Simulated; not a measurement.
**Molecular dynamics of Cu3H6Cl2O6**

Input:

```yaml
accuracy: low
crystal:
  lattice:
    - [3.447635, 1.990493, 4.727137]
    - [-3.447635, 1.990493, 4.727137]
    - [0.0, -3.980986, 4.727137]
  atoms:
    - { symbol: Cu, position: [0.5, 0.5, 0.5] }
    - { symbol: Cu, position: [0.5, 0.5, 0.0] }
    - { symbol: Cu, position: [0.0, 0.5, 0.5] }
    - { symbol: H, position: [0.26, 0.26, 0.84] }
    - { symbol: H, position: [0.84, 0.26, 0.26] }
    - { symbol: H, position: [0.26, 0.84, 0.26] }
    - { symbol: H, position: [0.74, 0.74, 0.16] }
    - { symbol: H, position: [0.16, 0.74, 0.74] }
    - { symbol: H, position: [0.74, 0.16, 0.74] }
    - { symbol: Cl, position: [0.1938, 0.1938, 0.1938] }
    - { symbol: Cl, position: [0.8062, 0.8062, 0.8062] }
    - { symbol: O, position: [0.2678, 0.6486, 0.2678] }
    - { symbol: O, position: [0.2678, 0.2678, 0.6486] }
    - { symbol: O, position: [0.6486, 0.2678, 0.2678] }
    - { symbol: O, position: [0.7322, 0.3514, 0.7322] }
    - { symbol: O, position: [0.7322, 0.7322, 0.3514] }
    - { symbol: O, position: [0.3514, 0.7322, 0.7322] }
basis:
  ecutwfc: 420.0
kpoints:
  mp_grid: { grid: [2, 2, 2] }
hamiltonian:
  xc: pbe
scf:
  occupations: { method: fermi_dirac, width: 0.05 }
  lower_state_search: "off"
md:
  timestep: 0.5
  n_steps: 140
  ensemble: nvt_nose_hoover
  temperature: 1500.0
  initial_velocities: maxwell_boltzmann
  seed: 558274
  nose_hoover: { tau: 100.0, chain_length: 5 }
```

Launched with:

```bash
$ dft run input.yaml --threads 1 --pin off --max-ram 3072MiB --backend cpu --events-out ev --progress --plain --runs-dir out
```

It starts from an unrelaxed structure (largest force component 3.17 eV/Å).

Output, in part (step lines):

```
md step     0: t =     0.00 fs  T =  1500.0 K  F+E_penalty+E_count = -25527.71700823 eV  E_kin = 3.102240 eV  conserved = -25524.61476826 eV  (12 SCF iters)
md step     1: t =     0.50 fs  T =  1550.8 K  F+E_penalty+E_count = -25527.82280356 eV  E_kin = 3.207350 eV  conserved = -25524.61545304 eV  (12 SCF iters)
md step     2: t =     1.00 fs  T =  1655.3 K  F+E_penalty+E_count = -25528.04137547 eV  E_kin = 3.423327 eV  conserved = -25524.61804046 eV  (12 SCF iters)
md step     3: t =     1.50 fs  T =  1794.6 K  F+E_penalty+E_count = -25528.33423002 eV  E_kin = 3.711570 eV  conserved = -25524.62262542 eV  (13 SCF iters)
md step     4: t =     2.00 fs  T =  1937.1 K  F+E_penalty+E_count = -25528.63507195 eV  E_kin = 4.006223 eV  conserved = -25524.62874753 eV  (13 SCF iters)
md step     5: t =     2.50 fs  T =  2042.8 K  F+E_penalty+E_count = -25528.85947224 eV  E_kin = 4.224878 eV  conserved = -25524.63436135 eV  (7 SCF iters)
md step     6: t =     3.00 fs  T =  2080.2 K  F+E_penalty+E_count = -25528.93799153 eV  E_kin = 4.302108 eV  conserved = -25524.63543960 eV  (8 SCF iters)
md step     7: t =     3.50 fs  T =  2052.6 K  F+E_penalty+E_count = -25528.87451484 eV  E_kin = 4.245116 eV  conserved = -25524.62866226 eV  (10 SCF iters)
[... lines left out ...]
md step   140: t =    70.00 fs  T =  1609.1 K  F+E_penalty+E_count = -25528.36348568 eV  E_kin = 3.327939 eV  conserved = -25524.62657560 eV  (14 SCF iters)
```

The steps, from the saved trajectory:

```
time (fs)  T (K)  potential energy less start (eV)  conserved less start (meV/atom)
      0.0   1500                             0.000                             0.00
      2.0   1937                            -0.918                            -0.82
      4.0   2015                            -1.070                            -0.16
      6.0   2501                            -2.103                            -1.71
      8.0   2242                            -1.550                            -0.35
     10.0   1949                            -0.951                            -0.44
     12.0   1954                            -0.964                            -0.23
     14.0   2207                            -1.518                            -1.54
     16.0   2070                            -1.231                            -0.67
     18.0   2135                            -1.375                            -0.63
     20.0   1906                            -0.917                            -0.73
     22.0   1868                            -0.842                            -0.24
     24.0   2083                            -1.319                            -1.35
     26.0   1803                            -0.740                            -0.44
     28.0   2073                            -1.332                            -1.51
     30.0   1410                             0.044                            -0.36
     32.0   1252                             0.359                            -0.36
     34.0   1603                            -0.393                            -1.17
     36.0   1527                            -0.235                            -0.39
     38.0   1824                            -0.878                            -1.15
     40.0   1560                            -0.337                            -0.48
     42.0   1526                            -0.277                            -0.32
     44.0   1735                            -0.740                            -1.24
     46.0   1340                             0.076                            -0.31
     48.0   1574                            -0.442                            -1.58
     50.0   1254                             0.226                            -0.37
     52.0   1150                             0.432                            -0.24
     54.0   1588                            -0.496                            -0.89
     56.0   1512                            -0.351                            -0.65
     58.0   1686                            -0.733                            -1.16
     60.0   1582                            -0.530                            -0.85
     62.0   1022                             0.631                             0.01
     64.0   1310                             0.012                            -0.78
     66.0   1377                            -0.137                            -0.60
     68.0   1497                            -0.403                            -0.87
     70.0   1609                            -0.646                            -0.69
```

All steps were run. The conserved energy stayed within 2 meV per atom of its start (net change -0.69 meV per atom), so the integration is sound. A run of 0.07 ps of so small a system gives no equilibrium averages. Limits of this set-up: coarse k mesh, odd electron count without spin, low accuracy level.

Mean squared displacements from the first frame to the last, about the centre of mass: Cu 0.08 Å², H 0.34 Å², Cl 0.18 Å², O 0.49 Å².

Last frame:

```xyz
17
Lattice="3.4476 1.9905 4.7271 -3.4476 1.9905 4.7271 0.0000 -3.9810 4.7271" Properties=species:S:1:pos:R:3
Cu 0.004 -0.118 6.992
Cu 0.050 1.870 4.607
Cu -2.013 -0.884 5.013
H -0.302 -2.077 6.573
H 1.835 1.216 6.263
H -2.428 1.450 5.579
H 0.206 2.321 7.837
H -1.906 -1.139 7.912
H 2.303 -1.242 8.534
Cl 0.096 -0.110 2.473
Cl 0.121 0.433 11.663
O -1.686 1.099 4.810
O -0.305 -1.517 5.793
O 1.162 0.881 5.780
O 1.645 -1.198 9.444
O 0.637 1.419 8.116
O -0.982 -0.925 8.426
```

Run time: 12 min on 1 thread of Arm Neoverse V2, with other jobs on the host, peak memory 0.58 GiB.
